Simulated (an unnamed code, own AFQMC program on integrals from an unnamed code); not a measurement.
# GeC (singlet): quantum Monte Carlo beside coupled cluster, cc-pVQZ

Aim: compute GeC (singlet) with auxiliary-field quantum Monte Carlo on the same integrals as coupled cluster, and set the energies side by side.

Method: cc-pVQZ, frozen cores; program: unnamed code, Gaussian basis, and an in-house AFQMC program on its integrals; all values are calculated.

To be run: CCSD(T) on RHF; PBE (unrestricted); CCSDT(Q) on RHF; r2SCAN (unrestricted); PBE0 (unrestricted); B3LYP (unrestricted); wB97M-V (unrestricted); B2PLYP (unrestricted); Phaseless AFQMC, CISD trial on RHF; Phaseless AFQMC, single-determinant trial on RHF; UHF; CCSD(T) on UHF; CCSDT(Q) on UHF; Phaseless AFQMC, CISD trial on UHF; Free-projection AFQMC, CISD trial on UHF.

2 further runs of the same task are left out: 2 that didn't finish.

### Step 1. The geometry

The geometry is a PBE0/def2-TZVP stationary point (not a proven minimum). No spin-orbit coupling is included. The filled d shell of Ge may be among the frozen orbitals whatever the setting's name suggests; the logs give the count.

2 atoms, charge 0, spin multiplicity 1.

Atoms are counted from 1 here; the program's logs count them from 0.

Bond lengths: Ge1–C2 1.913 Å.

### Step 2. CCSD(T) on RHF

Input file in.yaml:

```yaml
crystal:
  periodic: [false, false, false]
  atoms:
    - {symbol: Ge, position_ang: [0.000000, 0.000000, 0.000000]}
    - {symbol: C, position_ang: [0.000000, 0.000000, 1.912799]}
basis:
  gaussian: {orbitals: cc-pVQZ}
magnetization: {spin_polarized: false}
correlation: {method: ccsd_t, electrons: outside_noble_gas, hamiltonian_folder: ham}
```

On the command line:

```bash
$ dft run in.yaml --threads 1 --pin off --events-out ev --progress --plain --max-ram 16896MiB --backend cuda --devices 0, --max-vram 18GiB
```

What it wrote (excerpt; [...] marks lines left out):

```text
Functional definition: HF
  name "HF"
  cite "Fock, Z. Phys. 61, 126 (1930) doi:10.1007/BF01340294"
  parent pbe
[...]
768 factors; integrals over basis functions are off by at most 9.7e-4 eV
[...]
mean field -57499.31392893 eV, -2113.0608124532 hartree, gradient 8.4e-6 eV, S^2 0.000000; 10 other end points of the search recorded, 0 dependent functions left out; unrestricted orbitals would lower it
[...]
determinant -57499.31392893 eV, -2113.0608124532 hartree, with singles and doubles -57506.11318965 eV, -2113.3106806762 hartree
determinant -57497.74460291 eV, -2113.0031407857 hartree, with singles and doubles -57505.75885354 eV, -2113.2976590642 hartree
determinant -57499.31392893 eV, -2113.0608124532 hartree, with singles and doubles -57505.91658936 eV, -2113.3034557488 hartree
determinant -57497.74460291 eV, -2113.0031407857 hartree, with singles and doubles -57505.55626094 eV, -2113.2902139234 hartree
[...]
unrestricted determinant -57500.68110259 eV, -2113.1110551587 hartree, S^2 1.7257
15 core orbitals not correlated: weight in the atoms' cores, before any rotation towards them, 0.999 or more for the frozen orbitals, at most 0.000 for the correlated occupied ones
reference -57497.74460291 eV, -2113.0031407857 hartree; 4, 4 occupied and 104, 104 virtual orbitals, 768 factors
second order -7.63000093 eV of doubles, -0.00000000 eV of singles
cycle   1  -7.81164899 eV  change    9.0e-6 eV  update   2.4e-6
perturbative correction -0.78027024 eV, -0.0286744023 hartree
WARN: the results are in doubt because among natural orbitals full CI differs from the method by -0.104 eV
Total energy: -57506.33652213 eV, -2113.3188879935 hartree
In doubt: among natural orbitals full CI differs from the method by -0.104 eV
```

Wall time 27 s (1 × NVIDIA H100 80GB HBM3 with 1 thread of AMD EPYC 7R13 (Zen 3), shared host); peak host memory 1 GiB.

From the report: correlation -8.5919 eV; T1 0.058; largest double amplitude 0.13. The program marks this result as in doubt; its last lines say why.

This run also writes the integrals to the folder ham.

### Step 3. PBE (unrestricted)

Input file in.yaml:

```yaml
crystal:
  periodic: [false, false, false]
  atoms:
    - {symbol: Ge, position_ang: [0.000000, 0.000000, 0.000000]}
    - {symbol: C, position_ang: [0.000000, 0.000000, 1.912799]}
basis:
  gaussian: {orbitals: cc-pVQZ}
magnetization: {spin_polarized: true, initial_magnetization: 0}
hamiltonian: {xc: {name: PBE}}
output: {orbitals: {seedname: orbitals}}
```

On the command line:

```bash
$ dft run in.yaml --threads 1 --pin off --events-out ev --progress --plain --max-ram 5632MiB --backend cpu
```

What it wrote (excerpt; [...] marks lines left out):

```text
Functional definition: PBE
  name "PBE"
  cite "Perdew, Burke & Ernzerhof, Phys. Rev. Lett. 77, 3865 (1996) doi:10.1103/PhysRevLett.77.3865"
  parent pbe
[...]
573 factors; their error is unknown
[...]
mean field -57540.81059495 eV, -2114.5857868022 hartree, gradient 4.8e-6 eV, S^2 1.009295; 19 other end points of the search recorded, 0 dependent functions left out
reference -57540.81062608 eV, -2114.5857879463 hartree; 19, 19 occupied and 104, 104 virtual orbitals, 573 factors
Total energy: -57540.81062608 eV, -2114.5857879463 hartree
```

It took 35 s on 1 thread of AMD EPYC 7R13 (Zen 3), shared host; peak memory 0.72 GiB.

From the report: ⟨S²⟩ of the determinant 1.009 (pure singlet: 0.00). The determinant is far from a pure spin state, so its energy mixes those of several spin states (harmless only where they are near-degenerate, as at dissociation).

### Step 4. CCSDT(Q) on RHF

Input file in.yaml:

```yaml
crystal:
  periodic: [false, false, false]
  atoms:
    - {symbol: Ge, position_ang: [0.000000, 0.000000, 0.000000]}
    - {symbol: C, position_ang: [0.000000, 0.000000, 1.912799]}
basis:
  gaussian: {orbitals: cc-pVQZ}
magnetization: {spin_polarized: false}
correlation: {method: ccsdt_q, electrons: outside_noble_gas}
```

On the command line:

```bash
$ dft run in.yaml --threads 1 --pin off --events-out ev --progress --plain --max-ram 16896MiB --backend cuda --devices 0, --max-vram 18GiB
```

What it wrote (excerpt; [...] marks lines left out):

```text
Functional definition: HF
  name "HF"
  cite "Fock, Z. Phys. 61, 126 (1930) doi:10.1007/BF01340294"
  parent pbe
[...]
1388 factors; integrals over basis functions are off by at most 1.6e-7 eV
[...]
mean field -57499.31393052 eV, -2113.0608125120 hartree, gradient 1.7e-6 eV, S^2 0.000000; 10 other end points of the search recorded, 0 dependent functions left out; unrestricted orbitals would lower it
[...]
determinant -57499.31393052 eV, -2113.0608125120 hartree, with singles and doubles -57506.11320096 eV, -2113.3106810918 hartree
determinant -57497.74460507 eV, -2113.0031408651 hartree, with singles and doubles -57505.75886451 eV, -2113.2976594675 hartree
determinant -57499.31393052 eV, -2113.0608125120 hartree, with singles and doubles -57505.91658786 eV, -2113.3034556936 hartree
determinant -57497.74460507 eV, -2113.0031408651 hartree, with singles and doubles -57505.55625978 eV, -2113.2902138809 hartree
[...]
unrestricted determinant -57500.68110523 eV, -2113.1110552559 hartree, S^2 1.7257
15 core orbitals not correlated: weight in the atoms' cores, before any rotation towards them, 0.999 or more for the frozen orbitals, at most 0.000 for the correlated occupied ones
reference -57497.74460507 eV, -2113.0031408651 hartree; 4, 4 occupied and 104, 104 virtual orbitals, 1388 factors
second order -7.63001134 eV of doubles, -0.00000000 eV of singles
cycle   1  -6.92498283 eV  change    7.1e-1 eV  update   2.2e-1
[...]
cycle  25  -8.59767389 eV  change    1.9e-9 eV  update   1.8e-7
perturbative correction -0.21109075 eV, -0.0077574419 hartree
Total energy: -57506.55336971 eV, -2113.3268569949 hartree
```

Wall time 44 s (1 × NVIDIA H100 80GB HBM3 with 1 thread of AMD EPYC 7R13 (Zen 3), shared host); peak host memory 1.1 GiB.

From the report: correlation -8.8088 eV; T1 0.059; largest double amplitude 0.28.

### Step 5. r2SCAN (unrestricted)

in.yaml: that of step 4 with these lines changed.

```diff
@@ -7,3 +7,3 @@
   gaussian: {orbitals: cc-pVQZ}
-magnetization: {spin_polarized: false}
-correlation: {method: ccsdt_q, electrons: outside_noble_gas}
+magnetization: {spin_polarized: true, initial_magnetization: 0}
+hamiltonian: {xc: {name: r2SCAN}}
```

On the command line:

```bash
$ dft run in.yaml --threads 1 --pin off --events-out ev --progress --plain --max-ram 5632MiB --backend cpu
```

What it wrote (excerpt; [...] marks lines left out):

```text
Functional definition: r2SCAN
  name "r2SCAN"
  cite "Furness, Kaplan, Ning, Perdew & Sun, J. Phys. Chem. Lett. 11, 8208 (2020) doi:10.1021/acs.jpclett.0c02405"
  cite "Furness, Kaplan, Ning, Perdew & Sun, J. Phys. Chem. Lett. 11, 9248 (2020) doi:10.1021/acs.jpclett.0c03077"
  parent r2scan
[...]
573 factors; their error is unknown
[...]
mean field -57549.72069343 eV, -2114.9132268819 hartree, gradient 1.3e-6 eV, S^2 1.042553; 16 other end points of the search recorded, 0 dependent functions left out
reference -57549.72070720 eV, -2114.9132273879 hartree; 19, 19 occupied and 104, 104 virtual orbitals, 573 factors
Total energy: -57549.72070720 eV, -2114.9132273879 hartree
```

Wall time 71 s (1 thread of AMD EPYC 7R13 (Zen 3), shared host); peak memory 0.72 GiB.

From the report: ⟨S²⟩ of the determinant 1.043 (pure singlet: 0.00). The determinant is far from a pure spin state, so its energy mixes those of several spin states (harmless only where they are near-degenerate, as at dissociation).

### Step 6. PBE0 (unrestricted)

in.yaml: that of step 5 with these lines changed.

```diff
@@ -8,2 +8,3 @@
 magnetization: {spin_polarized: true, initial_magnetization: 0}
-hamiltonian: {xc: {name: r2SCAN}}
+hamiltonian: {xc: {name: PBE0}}
+output: {orbitals: {seedname: orbitals}}
```

The command is unchanged.

What it wrote (excerpt; [...] marks lines left out):

```text
Functional definition: PBE0
  name "PBE0"
  cite "Adamo & Barone, J. Chem. Phys. 110, 6158 (1999) doi:10.1063/1.478522"
  cite "Perdew, Burke & Ernzerhof, Phys. Rev. Lett. 77, 3865 (1996) doi:10.1103/PhysRevLett.77.3865"
  parent pbe
[...]
662 factors; their error is unknown
[...]
mean field -57542.01260827 eV, -2114.6299599769 hartree, gradient 7.9e-6 eV, S^2 1.025606; 19 other end points of the search recorded, 0 dependent functions left out
reference -57542.01263170 eV, -2114.6299608381 hartree; 19, 19 occupied and 104, 104 virtual orbitals, 662 factors
Total energy: -57542.01263170 eV, -2114.6299608381 hartree
```

Wall time 46 s (1 thread of AMD EPYC 7R13 (Zen 3), shared host); peak memory 1.6 GiB.

From the report: ⟨S²⟩ of the determinant 1.026 (pure singlet: 0.00). The determinant is far from a pure spin state, so its energy mixes those of several spin states (harmless only where they are near-degenerate, as at dissociation).

### Step 7. B3LYP (unrestricted)

in.yaml: that of step 6 with these lines changed.

```diff
@@ -8,3 +8,2 @@
 magnetization: {spin_polarized: true, initial_magnetization: 0}
-hamiltonian: {xc: {name: PBE0}}
-output: {orbitals: {seedname: orbitals}}
+hamiltonian: {xc: {name: B3LYP}}
```

The command is unchanged.

What it wrote (excerpt; [...] marks lines left out):

```text
Functional definition: B3LYP
  name "B3LYP"
  cite "Stephens, Devlin, Chabalowski & Frisch, J. Phys. Chem. 98, 11623 (1994) doi:10.1021/j100096a001"
  cite "Becke, Phys. Rev. A 38, 3098 (1988) doi:10.1103/PhysRevA.38.3098"
  cite "Lee, Yang & Parr, Phys. Rev. B 37, 785 (1988) doi:10.1103/PhysRevB.37.785"
  cite "Vosko, Wilk & Nusair, Can. J. Phys. 58, 1200 (1980) doi:10.1139/p80-159"
[...]
651 factors; their error is unknown
[...]
mean field -57551.93045899 eV, -2114.9944342684 hartree, gradient 7.8e-6 eV, S^2 1.015626; 19 other end points of the search recorded, 0 dependent functions left out
reference -57551.93064083 eV, -2114.9944409510 hartree; 19, 19 occupied and 104, 104 virtual orbitals, 651 factors
Total energy: -57551.93064083 eV, -2114.9944409510 hartree
```

Run time: 43 s. Hardware: 1 thread of AMD EPYC 7R13 (Zen 3), shared host; peak memory 1.6 GiB.

From the report: ⟨S²⟩ of the determinant 1.016 (pure singlet: 0.00). The determinant is far from a pure spin state, so its energy mixes those of several spin states (harmless only where they are near-degenerate, as at dissociation).

### Step 8. wB97M-V (unrestricted)

in.yaml: that of step 7 with these lines changed.

```diff
@@ -8,2 +8,3 @@
 magnetization: {spin_polarized: true, initial_magnetization: 0}
-hamiltonian: {xc: {name: B3LYP}}
+hamiltonian: {xc: {name: wB97M-V}}
+output: {orbitals: {seedname: orbitals}}
```

Launched as before.

What it wrote (excerpt; [...] marks lines left out):

```text
Functional definition: wB97M-V
  name "wB97M-V"
  cite "Mardirossian & Head-Gordon, J. Chem. Phys. 144, 214110 (2016) doi:10.1063/1.4952647"
  cite "Becke, J. Chem. Phys. 107, 8554 (1997) doi:10.1063/1.475007"
  cite "Vydrov & Van Voorhis, J. Chem. Phys. 133, 244103 (2010) doi:10.1063/1.3521275"
  # Of w^i u^j: cxij and so on, Table III.
[...]
  gx(w, u) = 1 - cx + cx01*u + cx10*w
  gss(w, u) = css00 + css04*u^4 + css10*w + css20*w^2 + css43*w^4*u^3
  gos(w, u) = cos00 + cos10*w + (cos20 + cos21*u)*w^2 + (cos60 + cos61*u)*w^6
[...]
      + integral(e_c_pw_mod_opposite_spin*gos(b97_w_opposite, b97_u_opposite)) + vv10(b, c)
643 factors; their error is unknown
120 factors; integrals over basis functions are off by at most 1.1e-4 eV
[...]
mean field -57547.01643281 eV, -2114.8138471370 hartree, gradient 4.8e-6 eV, S^2 1.002354; 10 other end points of the search recorded, 0 dependent functions left out
reference -57547.01646716 eV, -2114.8138483994 hartree; 19, 19 occupied and 104, 104 virtual orbitals, 643 factors
Total energy: -57547.01646716 eV, -2114.8138483994 hartree
```

Wall time 81 s (1 thread of AMD EPYC 7R13 (Zen 3), shared host); peak memory 1.6 GiB.

From the report: ⟨S²⟩ of the determinant 1.002 (pure singlet: 0.00). The determinant is far from a pure spin state, so its energy mixes those of several spin states (harmless only where they are near-degenerate, as at dissociation).

### Step 9. B2PLYP (unrestricted)

in.yaml: that of step 8 with these lines changed.

```diff
@@ -8,3 +8,3 @@
 magnetization: {spin_polarized: true, initial_magnetization: 0}
-hamiltonian: {xc: {name: wB97M-V}}
-output: {orbitals: {seedname: orbitals}}
+hamiltonian: {xc: {name: B2PLYP}}
+correlation: {electrons: outside_noble_gas}
```

Same command.

What it wrote (excerpt; [...] marks lines left out):

```text
Functional definition: B2PLYP
  name "B2PLYP"
  cite "Grimme, J. Chem. Phys. 124, 034108 (2006) doi:10.1063/1.2148954"
  cite "Becke, Phys. Rev. A 38, 3098 (1988) doi:10.1103/PhysRevA.38.3098"
  cite "Lee, Yang & Parr, Phys. Rev. B 37, 785 (1988) doi:10.1103/PhysRevB.37.785"
[...]
768 factors; integrals over basis functions are off by at most 9.7e-4 eV
[...]
mean field -57536.64414084 eV, -2114.4326724377 hartree, gradient 2.1e-8 eV, S^2 1.032391; 20 other end points of the search recorded, 0 dependent functions left out
15 core orbitals not correlated: weight in the atoms' cores, before any rotation towards them, 0.999 or more for the frozen orbitals, at most 0.001 for the correlated occupied ones
reference -57536.64425526 eV, -2114.4326766427 hartree; 4, 4 occupied and 104, 104 virtual orbitals, 768 factors
second order -7.04907488 eV of doubles, -0.00000000 eV of singles
Total energy: -57538.54750548 eV, -2114.5026197981 hartree
```

Run time: 55 s. Hardware: 1 thread of AMD EPYC 7R13 (Zen 3), shared host; peak memory 1.6 GiB.

From the report: ⟨S²⟩ of the determinant 1.032 (pure singlet: 0.00). The determinant is far from a pure spin state, so its energy mixes those of several spin states (harmless only where they are near-degenerate, as at dissociation).

### Step 10. Phaseless AFQMC, CISD trial on RHF

It reads the integrals that the CCSD(T) run on this determinant wrote.

On the command line:

```bash
$ afqmc ham --method phaseless --trial cisd --walkers 1000 --populations 20 --least-time 60 --time-step 0.005 --steps-per-block 50 --equilibration-blocks 28 --max-blocks 4000 --target-error 0.00017 --factor-cut 1e-05 --seed 7024 --release-times 0.24,0.51,0.99,1.62,2.4 --release-step 0.03 --release-every 3 --taylor-order 6
```

What it wrote:

```text
orbitals 108  electrons 4 4  factors 740 of 768
reference energy -2113.00314079 Eh
CCSD correlation -0.28707284 Eh in 16 cycles, weight of the determinant in the CISD state 0.7521
energy of the start -2113.290230 Eh
 block  time / (1/Eh)  mean weight  energy / Eh
     1     0.250  1.0001  -2113.287236
     2     0.500  0.9999  -2113.290618
     3     0.750  1.0002  -2113.293089
     4     1.000  0.9999  -2113.296448
     5     1.250  0.9997  -2113.301915
     6     1.500  0.9998  -2113.303808
     7     1.750  0.9997  -2113.305171
     8     2.000  1.0000  -2113.306667
     9     2.250  0.9991  -2113.309046
    10     2.500  1.0000  -2113.311809
    12     3.000  1.0004  -2113.319296
    23     5.750  0.9997  -2113.319546
    34     8.500  1.0001  -2113.313752
    45    11.250  1.0009  -2113.315432
    56    14.000  0.9998  -2113.312985
    67    16.750  1.0006  -2113.314636
    78    19.500  1.0001  -2113.315785
    89    22.250  0.9994  -2113.314904
   100    25.000  1.0005  -2113.318231
   111    27.750  0.9999  -2113.314729
   122    30.500  1.0000  -2113.319645
   133    33.250  0.9999  -2113.318183
   144    36.000  0.9991  -2113.309491
   155    38.750  0.9998  -2113.305892
   166    41.500  0.9996  -2113.318527
   177    44.250  0.9999  -2113.312209
   188    47.000  0.9993  -2113.321878
   199    49.750  0.9999  -2113.315874
   210    52.500  1.0003  -2113.314402
   221    55.250  1.0008  -2113.314219
   232    58.000  1.0003  -2113.315476
   243    60.750  0.9993  -2113.310780
   254    63.500  1.0000  -2113.312774
   265    66.250  0.9994  -2113.311316
   276    69.000  0.9997  -2113.313404
   287    71.750  1.0000  -2113.314601
   298    74.500  1.0003  -2113.314128
   309    77.250  0.9998  -2113.310516
   320    80.000  0.9999  -2113.313115
   331    82.750  1.0001  -2113.320733
   342    85.500  0.9998  -2113.319848
   353    88.250  1.0002  -2113.316948
   364    91.000  1.0003  -2113.314354
   375    93.750  0.9991  -2113.312949
   386    96.500  0.9992  -2113.314609
   397    99.250  0.9996  -2113.317425
   408   102.000  0.9998  -2113.320282
   419   104.750  0.9997  -2113.317182
   430   107.500  0.9998  -2113.318027
   441   110.250  1.0003  -2113.316794
   452   113.000  1.0006  -2113.317033
   463   115.750  1.0001  -2113.313347
error from the spread of 20 populations
released: time / (1/Eh)  energy / Eh  error  mean overlap
  0.24  -2113.317792  0.000416  0.9980
  0.51  -2113.319619  0.000367  0.9944
  0.99  -2113.321212  0.000247  0.9927
  1.62  -2113.323323  0.000350  0.9919
  2.40  -2113.323208  0.000587  0.9976
energy -2113.315880 +/- 0.000403 Eh
```

Hardware: 1 × NVIDIA H100 80GB HBM3 with 2 threads of AMD EPYC 7R13 (Zen 3), shared host.

Energy -57506.2547 ± 0.0110 eV. Caveats: constraint bias not in the error; error above the target; large difference.

### Step 11. Phaseless AFQMC, single-determinant trial on RHF

It reads the integrals that the CCSD(T) run on this determinant wrote.

On the command line:

```bash
$ afqmc ham --method phaseless --trial hf --walkers 1000 --populations 20 --least-time 40 --time-step 0.005 --steps-per-block 20 --equilibration-blocks 112 --max-blocks 4000 --target-error 0.0008500000000000001 --factor-cut 1e-05 --seed 2692 --taylor-order 6
```

What it wrote:

```text
orbitals 108  electrons 4 4  factors 740 of 768
reference energy -2113.00314079 Eh
CCSD correlation -0.28707284 Eh in 16 cycles, weight of the determinant in the CISD state 0.7521
energy of the start -2113.003141 Eh
 block  time / (1/Eh)  mean weight  energy / Eh
     1     0.100  1.0007  -2113.056371
     2     0.200  1.0016  -2113.092272
     3     0.300  1.0014  -2113.121005
     4     0.400  1.0016  -2113.148043
     5     0.500  1.0013  -2113.164642
     6     0.600  1.0007  -2113.178047
     7     0.700  1.0014  -2113.195962
     8     0.800  1.0006  -2113.209216
     9     0.900  1.0009  -2113.214791
    10     1.000  1.0004  -2113.225877
    21     2.100  0.9996  -2113.281266
    41     4.100  0.9999  -2113.291698
    61     6.100  0.9996  -2113.309899
    81     8.100  0.9997  -2113.295636
   101    10.100  1.0000  -2113.308507
   121    12.100  0.9999  -2113.295763
   141    14.100  1.0010  -2113.299136
   161    16.100  0.9994  -2113.296417
   181    18.100  1.0002  -2113.319644
   201    20.100  1.0006  -2113.303613
   221    22.100  1.0003  -2113.305046
   241    24.100  0.9999  -2113.298072
   261    26.100  1.0007  -2113.312650
   281    28.100  1.0004  -2113.297289
   301    30.100  0.9985  -2113.309466
   321    32.100  0.9999  -2113.296690
   341    34.100  0.9992  -2113.289471
   361    36.100  0.9997  -2113.301778
   381    38.100  0.9988  -2113.302156
   401    40.100  0.9996  -2113.283267
   421    42.100  0.9997  -2113.293363
   441    44.100  1.0002  -2113.300432
   461    46.100  1.0005  -2113.299039
   481    48.100  1.0010  -2113.309703
   501    50.100  0.9995  -2113.282976
   521    52.100  1.0004  -2113.314168
   541    54.100  0.9992  -2113.317779
   561    56.100  0.9993  -2113.296278
   581    58.100  0.9996  -2113.285833
   601    60.100  0.9998  -2113.313133
   621    62.100  0.9997  -2113.315909
   641    64.100  0.9998  -2113.289153
   661    66.100  0.9998  -2113.293311
   681    68.100  1.0000  -2113.279801
   701    70.100  1.0009  -2113.302560
   721    72.100  0.9998  -2113.290531
   741    74.100  1.0002  -2113.328383
   761    76.100  1.0004  -2113.305831
   781    78.100  1.0001  -2113.308141
   801    80.100  1.0003  -2113.306856
error from the spread of 20 populations
energy -2113.301329 +/- 0.001637 Eh
```

Hardware: 1 × NVIDIA H100 80GB HBM3 with 2 threads of AMD EPYC 7R13 (Zen 3), shared host.

Energy -57505.8587 ± 0.0446 eV. Caveats: constraint bias not in the error; error above the target; large difference.

(Part 1 of 2 ends here.)
